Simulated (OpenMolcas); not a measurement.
# Ir⁴⁺ among point charges: CASSCF and CASPT2 levels and susceptibility, part 2 of 2

How does a field of 6 point charges split the states of Ir⁴⁺, and what χT follows?

OpenMolcas 26.06; ANO-RCC-VDZP, DKH2, active space 5 electrons in 5 orbitals (5d), orbitals: per spin and parity. Surroundings: 6 point charges of -1.36 e arranged as an octahedron (Oh), 2.04 Å from the ion. Earlier steps stand in the parts before.

## Step 7: CASPT2: IPEA 0.25, imaginary shift 0.1 (closed shells correlated: 5s 5p)

File a.inp:

```
>>> COPY JOB001 $Project.JobIph
&CASPT2
Multistate=1 1
Frozen=14 16
IPEA=0.25
Imaginary=0.1
MaxIter=60
WThr=0.0 0.3 0.05
PrWF=0.5
NoMix
>>> COPY JOB002 $Project.JobIph
&CASPT2
Multistate=24 1 2 3 4 5 6 7 8 9 10 11 12 13 14 15 16 17 18 19 20 21 22
23 24
NoMult
Frozen=14 16
IPEA=0.25
Imaginary=0.1
MaxIter=60
WThr=0.0 0.3 0.05
PrWF=0.5
NoMix
>>> COPY JOB003 $Project.JobIph
&CASPT2
Multistate=75 1 2 3 4 5 6 7 8 9 10 11 12 13 14 15 16 17 18 19 20 21 22
23 24 25 26 27 28 29 30 31 32 33 34 35 36 37 38 39 40 41 42 43 44 45 46
47 48 49 50 51 52 53 54 55 56 57 58 59 60 61 62 63 64 65 66 67 68 69 70
71 72 73 74 75
NoMult
Frozen=14 16
IPEA=0.25
Imaginary=0.1
MaxIter=60
WThr=0.0 0.3 0.05
PrWF=0.5
NoMix
```

Standard output:

```text
Orbital specifications:
      -----------------------

      Symmetry species                           1   2
                                                ag  au
      Frozen orbitals                           14  16
      Inactive orbitals                          1   3
      Active orbitals                            5   0
      Secondary orbitals                         7  13
      Deleted orbitals                           0   0
      Number of basis functions                 27  32
Type of calculation                        SS-CASPT2
      Fock operator                              state-specific
      IPEA shift                                 0.25
      Real shift                                 0.00
      Imaginary shift                            0.10
      The input orbitals will be transformed to quasi-canonical
Reference energy:      -17815.7819064489
      E2 (Non-variational):      -0.1728757739
      Shift correction:          -0.0000797390
      E2 (Variational):          -0.1729555129
      Total energy:          -17815.9548619618
      Residual norm:              0.0000000458
      Reference weight:           0.96539
      Contributions to the CASPT2 correlation energy
      Active & Virtual Only:         -0.0381839563
      One Inactive Excited:          -0.0891034070
      Two Inactive Excited:          -0.0455884105
::    CASPT2 Root  1     Total energy: -17815.95486196
Orbital specifications:
      -----------------------

      Symmetry species                           1   2
                                                ag  au
      Frozen orbitals                           14  16
      Inactive orbitals                          1   3
      Active orbitals                            5   0
      Secondary orbitals                         7  13
      Deleted orbitals                           0   0
      Number of basis functions                 27  32
Type of calculation                        SS-CASPT2
      Fock operator                              state-specific
      IPEA shift                                 0.25
      Real shift                                 0.00
      Imaginary shift                            0.10
      The input orbitals will be transformed to quasi-canonical
Reference energy:      -17815.6730545258
      E2 (Non-variational):      -0.1817178891
      Shift correction:          -0.0001067402
      E2 (Variational):          -0.1818246293
      Total energy:          -17815.8548791551
      Residual norm:              0.0000000722
      Reference weight:           0.96250
      Contributions to the CASPT2 correlation energy
      Active & Virtual Only:         -0.0439866969
      One Inactive Excited:          -0.0895399608
      Two Inactive Excited:          -0.0481912314
Reference energy:      -17815.6730545258
      E2 (Non-variational):      -0.1814854762
      Shift correction:          -0.0001052991
      E2 (Variational):          -0.1815907753
      Total energy:          -17815.8546453010
      Residual norm:              0.0000000718
      Reference weight:           0.96264
      Contributions to the CASPT2 correlation energy
      Active & Virtual Only:         -0.0438759577
      One Inactive Excited:          -0.0894605484
      Two Inactive Excited:          -0.0481489700
::    CASPT2 Root  1     Total energy: -17815.85487916
::    CASPT2 Root  2     Total energy: -17815.85464530
::    CASPT2 Root  3     Total energy: -17815.85462947
::    CASPT2 Root  4     Total energy: -17815.84223046
::    CASPT2 Root  5     Total energy: -17815.84223066
::    CASPT2 Root  6     Total energy: -17815.84215366
::    CASPT2 Root  7     Total energy: -17815.83662069
::    CASPT2 Root  8     Total energy: -17815.83671308
::    CASPT2 Root  9     Total energy: -17815.83556538
::    CASPT2 Root 10     Total energy: -17815.82130050
::    CASPT2 Root 11     Total energy: -17815.82125723
::    CASPT2 Root 12     Total energy: -17815.82096834
::    CASPT2 Root 13     Total energy: -17815.81415500
::    CASPT2 Root 14     Total energy: -17815.81413240
::    CASPT2 Root 15     Total energy: -17815.80126878
::    CASPT2 Root 16     Total energy: -17815.80192027
::    CASPT2 Root 17     Total energy: -17815.80204858
::    CASPT2 Root 18     Total energy: -17815.76092602
::    CASPT2 Root 19     Total energy: -17815.76059063
::    CASPT2 Root 20     Total energy: -17815.76071968
::    CASPT2 Root 21     Total energy: -17815.75910232
::    CASPT2 Root 22     Total energy: -17815.74732647
::    CASPT2 Root 23     Total energy: -17815.74754332
::    CASPT2 Root 24     Total energy: -17815.74755428
Orbital specifications:
      -----------------------

      Symmetry species                           1   2
                                                ag  au
      Frozen orbitals                           14  16
      Inactive orbitals                          1   3
      Active orbitals                            5   0
      Secondary orbitals                         7  13
      Deleted orbitals                           0   0
      Number of basis functions                 27  32
Type of calculation                        SS-CASPT2
      Fock operator                              state-specific
      IPEA shift                                 0.25
      Real shift                                 0.00
      Imaginary shift                            0.10
      The input orbitals will be transformed to quasi-canonical
Reference energy:      -17815.6298654962
      E2 (Non-variational):      -0.1831365264
      Shift correction:          -0.0000916311
      E2 (Variational):          -0.1832281575
      Total energy:          -17815.8130936536
      Residual norm:              0.0000002514
      Reference weight:           0.96300
      Contributions to the CASPT2 correlation energy
      Active & Virtual Only:         -0.0443208440
      One Inactive Excited:          -0.0915305938
      Two Inactive Excited:          -0.0472850886
Reference energy:      -17815.6298654961
      E2 (Non-variational):      -0.1831085660
      Shift correction:          -0.0000915881
      E2 (Variational):          -0.1832001541
      Total energy:          -17815.8130656503
      Residual norm:              0.0000002510
      Reference weight:           0.96302
      Contributions to the CASPT2 correlation energy
      Active & Virtual Only:         -0.0443097114
      One Inactive Excited:          -0.0915151821
      Two Inactive Excited:          -0.0472836724
::    CASPT2 Root  1     Total energy: -17815.81309365
::    CASPT2 Root  2     Total energy: -17815.81306565
::    CASPT2 Root  3     Total energy: -17815.81309467
::    CASPT2 Root  4     Total energy: -17815.79970053
::    CASPT2 Root  5     Total energy: -17815.79656055
::    CASPT2 Root  6     Total energy: -17815.79680841
::    CASPT2 Root  7     Total energy: -17815.79647085
::    CASPT2 Root  8     Total energy: -17815.79369000
::    CASPT2 Root  9     Total energy: -17815.79363909
::    CASPT2 Root 10     Total energy: -17815.79360807
::    CASPT2 Root 11     Total energy: -17815.78826403
::    CASPT2 Root 12     Total energy: -17815.78826474
::    CASPT2 Root 13     Total energy: -17815.78092149
::    CASPT2 Root 14     Total energy: -17815.77675375
::    CASPT2 Root 15     Total energy: -17815.77666869
::    CASPT2 Root 16     Total energy: -17815.77669626
::    CASPT2 Root 17     Total energy: -17815.77693318
::    CASPT2 Root 18     Total energy: -17815.77687319
::    CASPT2 Root 19     Total energy: -17815.77056625
::    CASPT2 Root 20     Total energy: -17815.77046871
::    CASPT2 Root 21     Total energy: -17815.77056512
::    CASPT2 Root 22     Total energy: -17815.75930435
::    CASPT2 Root 23     Total energy: -17815.75932311
::    CASPT2 Root 24     Total energy: -17815.75931082
::    CASPT2 Root 25     Total energy: -17815.74905959
::    CASPT2 Root 26     Total energy: -17815.74980626
::    CASPT2 Root 27     Total energy: -17815.74976000
::    CASPT2 Root 28     Total energy: -17815.74967689
::    CASPT2 Root 29     Total energy: -17815.75014659
::    CASPT2 Root 30     Total energy: -17815.75008783
```

This run: 10 s of run time, 1 thread, shared host.

SS-CASPT2: lowest energy less the reference's lowest, -0.1730 hartree; reference weights 0.954 to 0.965.

Spin-free states, with their symmetry labels:

```csv
state,degeneracy,E (cm-1),free-ion L (%)
6A1,1,0,S (100)
4T1,3,21979,G (70)
4T2,3,24725,G (93)
4E,2,25941,G (100)
4A1,1,26183,G (100)
4T2,3,29341,D (89)
4E,2,30884,D (100)
2T2,3,31117,I (51)
4T1,3,33605,P (70)
2A2,1,34054,I (73)
2T1,3,34732,I (78)
2T2,3,35383,I (76)
2E,2,36564,I (85)
2A1,1,38176,I (100)
2E,2,39057,D (65)
2T2,3,39101,I (44)
2T1,3,40455,F (54)
4T1,3,42604,F (96)
2T2,3,42918,G (44)
4A2,1,42964,F (100)
2E,2,44936,G (70)
2T1,3,45017,H (72)
2A1,1,45128,G (99)
2A2,1,45168,F (75)
```

With spin-orbit coupling:

| E (cm-1) | Degeneracy | Label | 2S+1 | g |
| --- | --- | --- | --- | --- |
| 0 | 2 | Γ7 | 6 | 3.19 3.19 3.19 |
| 140 | 4 | Γ8 | 6 |  |
| 15360 | 2 | Γ7 | 4 | 2.07 2.07 2.07 |
| 18800 | 4 | Γ8 | 4 |  |
| 22270 | 4 | Γ8 | 4 |  |
| 23220 | 2 | Γ7 | 4 | 2.61 2.61 2.61 |
| 23420 | 2 | Γ6 | 4 | 0.07 0.07 0.07 |
| 23690 | 4 | Γ8 | 4 |  |
| 25160 | 4 | Γ8 | 4 |  |
| 25700 | 2 | Γ7 | 4 | 3.25 3.25 3.25 |
| 25930 | 2 | Γ6 | 4 | 2.85 2.85 2.85 |
| 26300 | 4 | Γ8 | 4 |  |
| 26690 | 2 | Γ6 | 4 | 0.09 0.09 0.09 |
| 27540 | 4 | Γ8 | 4 |  |
| 27590 | 4 | Γ8 | 4 |  |
| 28070 | 4 | Γ8 | 4 |  |
| 29170 | 2 | Γ7 | 4 | 1.89 1.89 1.89 |
| 30800 | 2 | Γ6 | 4 | 2.76 2.76 2.76 |
| 32090 | 2 | Γ6 | 4 | 1.29 1.29 1.29 |
| 32120 | 4 | Γ8 | 4 |  |
| 33600 | 2 | Γ7 | 4 | 2.05 2.05 2.05 |
| 34040 | 2 | Γ7 | 4 | 1.24 1.24 1.24 |
| 35120 | 4 | Γ8 | 4 |  |
| 35380 | 4 | Γ8 | 2 |  |

Powder χT (cm³ K/mol): 1.02 at 2 K, 1.11 at 5 K, 1.25 at 10 K, 1.55 at 20 K, 2.42 at 50 K, 3.35 at 100 K, 3.70 at 150 K, 3.85 at 200 K, 3.92 at 250 K, 3.96 at 300 K.

A ligand-field fit to the states below 45000 cm-1 gives 10Dq = 5858 cm-1, B = 765 cm-1 and C = 3552 cm-1 (C/B = 4.64), with a deviation of 444 cm-1.

## Step 8: The methods side by side

A. CASSCF
B. SS-CASPT2, IPEA 0.25, imaginary shift 0.1 (closed shells correlated: 5s 5p)

```csv
method,ground state,first gap with spin-orbit (cm-1),χT at 300 K
A,6A1,110.4,4.05
B,6A1,143.6,3.96
```

## Step 9: Results

This closing draws on all 2 parts.

| quantity | value |
| --- | --- |
| method | SS-CASPT2, IPEA 0.25, imaginary shift 0.1 (closed shells correlated: 5s 5p) |
| spin-free ground state | 6A1, 1-fold in its orbital part |
| lowest level | 2-fold Γ7, g = 3.19, 3.19, 3.19 |
| next level | 143.6 cm⁻¹ |
| χT at 300 K | 3.96 cm³ K/mol |
| effective moment at 300 K | 5.63 μB |

Cost by method:

```csv
method,time of its own steps,time with the reference
A. CASSCF,33 s,33 s
"B. SS-CASPT2, IPEA 0.25, imaginary shift 0.1, +5s 5p",10 s,43 s
```

Times are of one thread on a shared host.

In words: The spin-free ground state (6A1) comes to 100 % from free-ion S terms and keeps the highest spin of the shell. χT at 300 K is 3.96, against 4.39 cm³ K/mol for the spin alone, so spin-orbit coupling lowers it. An active space of the d shell alone favours high spin; real ions in strong fields can be low spin. A ligand-field fit to the states below 45000 cm-1 gives 10Dq = 5858 cm-1, B = 765 cm-1 and C = 3552 cm-1 (C/B = 4.64), with a deviation of 444 cm-1. CASPT2 does not keep the components of a term degenerate, and the means are used. The field of point charges can differ much from that of real complexes. With metal d orbitals alone active, the gaps between spin states are rough; where two lie within a few thousand cm-1, their order is open. Point charges carry no covalency, so the field is a model and not that of real ligands.

Run times: of two timed runs behind this, the shorter took 10 s of wall time and the longer 33 s, on one thread (processor not recorded). Launch command: `OMP_NUM_THREADS=1 MOLCAS_MEM=1689 MOLCAS_PROJECT=a pymolcas a.inp > a.log`.
